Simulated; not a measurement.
# Bi: response to strain

Aim: deform Bi (zz strain of +3 %) and compute stress, forces and field gradients with LAPW, PAW and all-electron datasets made for the crystal.

Computed with an electronic-structure code (DFT PBE, scalar-relativistic, unless a step's input says otherwise).

**1. Starting point**

It takes space group C2/m (No. 12, monoclinic). Conventional cell: a = 6.673 Å, b = 6.111 Å, c = 3.300 Å, α = 90.00°, β = 110.41°, γ = 90.00°. Bi (site symmetry m) has 6 Bi at 3.15 to 3.31 Å as nearest neighbours.

Structure file:

```cif
data_structure
_symmetry_space_group_name_H-M 'C2/m'
_symmetry_Int_Tables_number 12
_cell_length_a 6.6726
_cell_length_b 6.1108
_cell_length_c 3.3001
_cell_angle_alpha 90.000
_cell_angle_beta 110.412
_cell_angle_gamma 90.000
_cell_volume 126.11
loop_
_atom_site_label
_atom_site_type_symbol
_atom_site_symmetry_multiplicity
_atom_site_Wyckoff_symbol
_atom_site_fract_x
_atom_site_fract_y
_atom_site_fract_z
_atom_site_occupancy
Bi1 Bi 4 i 0.75180 0.50000 0.14900 1
```

The file gives the conventional cell by its symmetry; the runs use the cell typed in the input.

Atoms are numbered in the order of the input: Bi1, Bi2.

**2. The deformed structure**

Space group C2/m before, C2/m after.

**3. All-electron LAPW**

File input.yaml:

```yaml
crystal:
  lattice:
    - [3.33628, -3.0554, 0.0]
    - [3.33628, 3.0554, 0.0]
    - [-1.15098, 0.0, 3.1856973]
  atoms:
    - { symbol: Bi, position: [0.2518, 0.2518, 0.149] }
    - { symbol: Bi, position: [0.7482, 0.7482, 0.851] }
kpoints:
  mp_grid: { grid: [8, 8, 11] }
  band_path:
    path:
      - [0.0, 0.0, 0.0]
      - [-0.4870473667, 0.4870473667, 0.0]
      - [-0.5129526333, -0.4870473667, 0.0]
      - [-0.5, -0.5, 0.0]
      - [0.0, 0.0, 0.0]
      - [-0.5, -0.5, 0.5]
      - [-0.6716254105, -0.3283745895, 0.5]
      - [-0.3283745895, 0.3283745895, 0.5]
      - [0.0, 0.0, 0.5]
    npoints: 5
scf:
  occupations: { method: fermi_dirac, width: 0.05 }
hamiltonian:
  xc: pbe
  pseudopotentials: { kind: all_electron, lapw: { basis_error: 0.00025 } }
output:
  forces: true
  stress: true
  eigenvalues: true
```

Run with:

```bash
dft run input.yaml --threads 1 --pin off --max-ram 3072MiB --backend cpu --events-out ev --progress --plain --runs-dir out
```

Output:

```text
LAPW: plane waves up to 7.757 Å⁻¹, error target 2.5e-4 eV per atom; small_component_spin mean_spin; Bi in spheres of 1.582 Å, 37 of its electrons in bands, Dirac shells []
Engine: dft
Pseudopotentials: kind: all_electron
Pseudopotential: Bi, LAPW, valence charge 37, Koelling and Harmon's equation, gaussian nucleus
Functional definition: PBE
  parameter kappa = 0.804
  parameter beta = 0.06672455060314922
  exchange = pbe_x(kappa = kappa, mu = beta*pi^2/3)
  correlation = pbe_c(beta = beta)
Crystal: 2 atoms, lattice volume = 64.948 Å³
Basis set: ecut = 229.23165695766542 eV, 513 PW (Γ), exchange–correlation at level 2
Bands: 45, of which v1, the nominal top of the filled ones, is band 37 counted from 1 (36 counted from 0)
Symmetry: 4 space group operations
Space group: C2/m (ITA 12), of the structure as read, at distance tolerance 4.0e-5 Å
k-points: 201 of 704
Non-local potential: Bi, projectors of the file, none
Initial density: superposition of atomic densities (chi_scale 0.1, normalization cell)
Initial wavefunctions: plane waves of lowest kinetic energy (no species holds an atomic orbital)
Functional: x = pbe(κ = 0.804, μ = 0.2195149727645171), c = pbe(β = 0.06672455060314922)
iter 1 solved again at ethr=3.28e-5 eV; its pass at ethr=1.00e-1 eV (dr2=2.43e-2 eV) is discarded
SCF iter   1: F=—  HF=-1171411.837339 eV  |F-HF|=—  |Δ(HF+E_count)|=         —  Δρ=6.92e-3  dr2=2.44e-2  ethr=3.28e-5  ⟨swp⟩=3.1  Hψ=57215  notcnv=0
preconditioner: auto → LDOS  [metal: Δε(μ)=0.026 eV  Ē_g=23.221 eV  σ=0.050 eV  W_gap=0.13  n_scr=20 (ndim 8)  ℏωp=25.2 eV  f_vac=0.085  D(μ)=0.96/eV (n_scr^D=4)  β→1.0]
iter 2 solved again at ethr=7.15e-7 eV; its pass at ethr=3.28e-5 eV (dr2=5.29e-4 eV) is discarded
SCF iter   2: F=—  HF=-1171411.839319 eV  |F-HF|=—  |Δ(HF+E_count)|=   1.98e-3  Δρ=1.12e-3  dr2=5.29e-4  ethr=7.15e-7  ⟨swp⟩=2.0  Hψ=45208  notcnv=0
SCF iter   3: F=—  HF=-1171411.837098 eV  |F-HF|=—  |Δ(HF+E_count)|=   2.22e-3  Δρ=4.45e-4  dr2=8.45e-5  ethr=7.15e-7  ⟨swp⟩=3.0  Hψ=27930  notcnv=0
SCF iter   4: F=—  HF=-1171411.835658 eV  |F-HF|=—  |Δ(HF+E_count)|=         —  Δρ=1.69e-4  dr2=1.47e-5  ethr=1.14e-7  ⟨swp⟩=3.0  Hψ=26946  notcnv=0
the basis was enlarged: its passes take 99.8 KiB over the memory plan, 1 of 1 planned eigensolver slots
SCF iter   5: F=—  HF=-1171411.835489 eV  |F-HF|=—  |Δ(HF+E_count)|=   1.68e-4  Δρ=5.00e-5  dr2=1.13e-6  ethr=1.99e-8  ⟨swp⟩=3.0  Hψ=27020  notcnv=0
SCF iter   6: F=—  HF=-1171411.835481 eV  |F-HF|=—  |Δ(HF+E_count)|=   8.36e-6  Δρ=9.40e-6  dr2=6.87e-8  ethr=1.53e-9  ⟨swp⟩=3.0  Hψ=27326  notcnv=0
SCF iter   7: F=-1171411.835481 eV  HF=-1171411.835481 eV  |F-HF|=5.82e-9  |Δ(HF+E_count)|=   1.30e-7  Δρ=2.83e-6  dr2=6.11e-9  ethr=9.29e-11  ⟨swp⟩=3.0  Hψ=26993  notcnv=0
SCF 1 converged in 7 iterations: F = -1171411.835481 eV  dr2 = 6.11e-9
NSCF: frozen V_eff on 41 k-points
SCF converged after 7 iterations
Free energy (F): -1171411.835481 eV
Harris-Foulkes:  -1171411.835481 eV  (|F-HF|=5.82e-9)
Internal energy: -1171411.827340 eV  (E = F + TS)
E sigma→0 (E₀):  -1171411.831410 eV
Entropy (-TS):   -0.008141 eV (-4.070 meV/atom)
Fermi energy:    14.900634 eV
--- Per-component energies (eV) ---
  E_band       = -5271.829657
  E_kinetic    = 1356071.034092
  E_xc         = -21611.593878
  E_electrostatic = -2505871.267554  (all electrons and nuclei)
  E_smearing   = -0.008141  (= −TS)
  E_closure    = 0.000000  (closes the sum)
  E_atoms      = -1171404.213804  (free atoms, spherical and without spin; not in F)
  Σ components = -1171411.835481   (vs F -1171411.835481, Δ=0.00e0)
  Basis errors (estimates in eV, not in F): energy 8.7e-5 per atom: plane waves 8.0e-5 (4.3e-5 summed), levels above the bands 5.1e-86, relativity 1.5e-9, radial functions 7.6e-6, core shells 1.3e-8; eigenvalues (radial functions only) 8.9e-7; not estimated: angular momenta, meshes, grids; target (lapw.basis_error) 2.5e-4; muffin-tin radii Bi 1.582 Å
--- Forces (eV/Å), atoms counted from 1 ---
  atom   1  Bi    -0.06422889     0.00000000    -0.04465663
  atom   2  Bi     0.06422889    -0.00000000     0.04465663
  max |Σ_I F_I| component: 0.00e0 eV/Å
--- Stress (GPa, compression-positive) ---
        3.378210       0.000000       0.334667
        0.000000       1.949715      -0.000000
        0.334667      -0.000000       1.347057
  P = ⅓ Tr σ = 2.2250 GPa (22.250 kbar)
--- Band table (eV; the first three rows and the last of 201) ---
  k-point 0: bands = ["-138.2690", "-138.2689", "-133.3984", "-133.3984", "-133.3983", "-133.3983", "-133.3933", "-133.3933", "-133.3930", "-133.3930", "-133.3897", "-133.3897", "-133.3891", "-133.3891", "-133.3881", "-133.3881", "-76.5315", "-76.5291", "-76.5287", "-76.5284", "-76.5128", "-76.5100", "-8.1087", "-8.0282", "-7.9968", "-7.9869", "-7.9006", "-7.8630", "-7.8465", "-7.8444", "-7.7975", "-7.6953", "1.5661", "6.0613", "11.8358", "12.0611", "17.7398", "18.4563", "18.5035", "18.9966", "19.0013", "22.1637", "23.0933", "23.4308", "24.4396"]
  k-point 1: bands = ["-138.2690", "-138.2689", "-133.3984", "-133.3984", "-133.3983", "-133.3983", "-133.3933", "-133.3933", "-133.3930", "-133.3930", "-133.3897", "-133.3897", "-133.3891", "-133.3891", "-133.3881", "-133.3881", "-76.5315", "-76.5292", "-76.5289", "-76.5284", "-76.5127", "-76.5101", "-8.1044", "-8.0154", "-7.9937", "-7.9696", "-7.9044", "-7.8689", "-7.8529", "-7.8483", "-7.7991", "-7.6985", "1.6784", "6.0826", "11.9143", "12.2317", "16.8892", "17.8837", "18.2931", "18.6184", "18.9678", "22.6896", "23.5766", "23.6775", "24.1953"]
  k-point 2: bands = ["-138.2690", "-138.2689", "-133.3984", "-133.3984", "-133.3983", "-133.3983", "-133.3933", "-133.3933", "-133.3930", "-133.3930", "-133.3897", "-133.3897", "-133.3891", "-133.3891", "-133.3881", "-133.3881", "-76.5315", "-76.5295", "-76.5292", "-76.5284", "-76.5126", "-76.5102", "-8.0924", "-7.9851", "-7.9810", "-7.9246", "-7.9143", "-7.8855", "-7.8702", "-7.8557", "-7.8037", "-7.7077", "2.0096", "6.1367", "12.1426", "12.7053", "14.8445", "16.8022", "18.2177", "18.2815", "18.7669", "22.6245", "23.1158", "23.8740", "24.5720"]
  k-point 200: bands = ["-138.2689", "-138.2689", "-133.3984", "-133.3984", "-133.3983", "-133.3983", "-133.3933", "-133.3933", "-133.3930", "-133.3930", "-133.3897", "-133.3897", "-133.3891", "-133.3891", "-133.3881", "-133.3881", "-76.5315", "-76.5305", "-76.5301", "-76.5282", "-76.5124", "-76.5104", "-8.0054", "-7.9549", "-7.9444", "-7.9375", "-7.9241", "-7.8970", "-7.8563", "-7.8478", "-7.7750", "-7.7555", "4.6334", "5.5115", "11.0471", "12.2273", "12.2274", "13.8853", "15.9008", "16.5921", "21.8639", "24.2706", "24.3261", "24.7781", "26.4634"]
```

Run time: 87 s. Hardware: 1 thread of Intel Xeon Platinum 8375C at 2.90GHz (Ice Lake), shared host; peak memory 0.89 GiB.

Result: pressure 2.22 GPa; no gap; largest force 0.078 eV/Å.

**4. PAW on the default files**

File input.yaml:

```yaml
crystal:
  lattice:
    - [3.33628, -3.0554, 0.0]
    - [3.33628, 3.0554, 0.0]
    - [-1.15098, 0.0, 3.1856973]
  atoms:
    - { symbol: Bi, position: [0.2518, 0.2518, 0.149] }
    - { symbol: Bi, position: [0.7482, 0.7482, 0.851] }
kpoints:
  mp_grid: { grid: [8, 8, 11] }
scf:
  occupations: { method: fermi_dirac, width: 0.05 }
hamiltonian:
  xc: pbe
  pseudopotentials: { kind: paw }
output:
  forces: true
  stress: true
  eigenvalues: true
  efg: { contact_densities: true }
```

Run with:

```bash
dft run input.yaml --threads 1 --pin off --max-ram 3072MiB --backend cpu --events-out ev --progress --plain --runs-dir out
```

Output (excerpt; [...] marks lines left out):

```text
Bi: output.efg is read without spin–orbit coupling, which moves field gradients at and beside such atoms by some per cent and up to a factor of two; PAW files take it under magnetization.noncollinear and magnetization.spin_orbit
[...]
Pseudopotentials: kind: paw
Pseudopotential: Bi, paw, valence charge 15, recommended cutoff 420 eV (normal)
[... 1 set-up line as earlier in the session ...]
[...]
Crystal: 2 atoms, lattice volume = 64.948 Å³
Basis set: ecut = 420 eV, 1285 PW (Γ), exchange–correlation on 64×64×48 points (8 copies of the dense FFT grid, shifted against one another)
Bands: 19, of which v1, the nominal top of the filled ones, is band 15 counted from 1 (14 counted from 0)
[... 2 set-up lines as earlier in the session ...]
k-points: 201 of 704
[...]
  atom   1  Bi    -0.06448710    -0.00000000    -0.04499027
  atom   2  Bi     0.06448710     0.00000000     0.04499027
[...]
--- Stress (GPa, compression-positive) ---
        3.360333       0.000000       0.332346
        0.000000       1.932051      -0.000000
        0.332346      -0.000000       1.331367
  P = ⅓ Tr σ = 2.2079 GPa (22.079 kbar)
--- PAW observables at the nuclei: V_zz in 10²¹ V/m², potentials from the cell's mean, atoms counted from 1 ---
  atom   1  Bi V_zz =   -13.191483   η = 0.1677   by run symmetry: allowed
            electrostatic potential = -17832.221147 V   contact ρ = 17906396.605652 e/Å³
  atom   2  Bi V_zz =   -13.191483   η = 0.1677   by run symmetry: allowed
            electrostatic potential = -17832.221147 V   contact ρ = 17906396.605652 e/Å³
--- Band table (eV; the first three rows and the last of 201) ---
  k-point 0: bands = ["-12.0535", "-11.9743", "-11.9417", "-11.9331", "-11.8473", "-11.8076", "-11.7932", "-11.7890", "-11.7423", "-11.6398", "-2.3814", "2.1137", "7.8881", "8.1145", "13.7911", "14.5098", "14.5563", "15.0494", "15.0541"]
[...]
```

Wall time 14 s (1 thread of Intel Xeon Platinum 8375C at 2.90GHz (Ice Lake), shared host); peak memory 0.55 GiB.

This run gives: pressure 2.21 GPa; no gap; largest force 0.079 eV/Å; Vzz Bi1 -13.19 (η = 0.17) (10²¹ V/m²).

**5. All-electron PAW on datasets made for the crystal**

Edit input.yaml of step 4 so:

```diff
@@ -14,3 +14,3 @@
   xc: pbe
-  pseudopotentials: { kind: paw }
+  pseudopotentials: { kind: all_electron, datasets: crystal }
 output:
```

Run with:

```bash
dft run input.yaml --threads 1 --pin off --max-ram 3072MiB --backend cpu --events-out ev --progress --plain --runs-dir out
```

Output (excerpt; [...] marks lines left out):

```text
[...]
Bi: output.efg is read without spin–orbit coupling, which moves field gradients at and beside such atoms by some per cent and up to a factor of two; PAW files take it under magnetization.noncollinear and magnetization.spin_orbit
[...]
[... 1 set-up line as earlier in the session ...]
Pseudopotential: Bi, paw, valence charge 15, recommended cutoff 260 eV (normal), Koelling and Harmon's equation, gaussian nucleus
[... 1 set-up line as earlier in the session ...]
[...]
Crystal: 2 atoms, lattice volume = 64.948 Å³
Basis set: ecut = 260 eV, 615 PW (Γ), exchange–correlation on 48×48×36 points (8 copies of the dense FFT grid, shifted against one another)
Bands: 19, of which v1, the nominal top of the filled ones, is band 15 counted from 1 (14 counted from 0)
[... 2 set-up lines as earlier in the session ...]
k-points: 201 of 704
[...]
  atom   1  Bi    -0.06423978    -0.00000000    -0.04464051
  atom   2  Bi     0.06423978     0.00000000     0.04464051
[...]
--- Stress (GPa, compression-positive) ---
        3.378266       0.000000       0.334842
        0.000000       1.949985      -0.000000
        0.334842      -0.000000       1.347111
  P = ⅓ Tr σ = 2.2251 GPa (22.251 kbar)
--- PAW observables at the nuclei: V_zz in 10²¹ V/m², potentials from the cell's mean, atoms counted from 1 ---
  atom   1  Bi V_zz =   -13.229100   η = 0.1685   by run symmetry: allowed
            electrostatic potential = -17832.149293 V   contact ρ = 17893899.051603 e/Å³
  atom   2  Bi V_zz =   -13.229100   η = 0.1685   by run symmetry: allowed
            electrostatic potential = -17832.149293 V   contact ρ = 17893899.051603 e/Å³
--- Band table (eV; the first three rows and the last of 201) ---
  k-point 0: bands = ["-8.1089", "-8.0283", "-7.9969", "-7.9869", "-7.9006", "-7.8631", "-7.8465", "-7.8445", "-7.7976", "-7.6955", "1.5661", "6.0613", "11.8358", "12.0610", "17.7398", "18.4563", "18.5035"]
[...]
```

Run time: 24 s. Hardware: 1 thread of Intel Xeon Platinum 8375C at 2.90GHz (Ice Lake), shared host; peak memory 0.68 GiB.

In short: pressure 2.23 GPa; no gap; largest force 0.078 eV/Å; Vzz Bi1 -13.23 (η = 0.17) (10²¹ V/m²).

**6. Side by side**

Stress (GPa, compression positive):

```tsv
method	xx	yy	zz	yz	xz	xy
LAPW	3.38	1.95	1.35	0.00	0.33	0.00
PAW	3.36	1.93	1.33	0.00	0.33	0.00
crystal datasets	3.38	1.95	1.35	0.00	0.33	0.00
```

Forces (eV/Å):

```tsv
atom	LAPW x	LAPW y	LAPW z	PAW x	PAW y	PAW z	crystal datasets x	crystal datasets y	crystal datasets z
Bi1	-0.064	0.000	-0.045	-0.064	0.000	-0.045	-0.064	0.000	-0.045
Bi2	0.064	0.000	0.045	0.064	0.000	0.045	0.064	0.000	0.045
```

| method | pressure (GPa) | largest force (eV/Å) | Vzz Bi1 (10²¹ V/m²) | SCF cycles, all passes |
| --- | --- | --- | --- | --- |
| LAPW | 2.22 | 0.078 | – | 7 |
| PAW | 2.21 | 0.079 | -13.19 | 7 |
| crystal datasets | 2.23 | 0.078 | -13.23 | 8 |

**7. Results**

```
                                 quantity                                           value
                                 pressure  LAPW 2.22, PAW 2.21, crystal datasets 2.23 GPa
largest shear or deviatoric stress (LAPW)                                        1.15 GPa
```

The largest part of the stress beyond the pressure is 1.15 GPa in size, in the xx component; the atoms are carried along and not relaxed. No run of the undeformed cell stands beside it, so the pressure holds what the given cell had before the change. PAW: stress within 0.02 GPa of LAPW, forces within 1 meV/Å. Crystal datasets: stress within 0.01 GPa of LAPW, forces within 1 meV/Å. Spin-orbit coupling is left out, though the cell holds Bi; in elements this heavy it can shift bands and gaps by tenths of an eV.
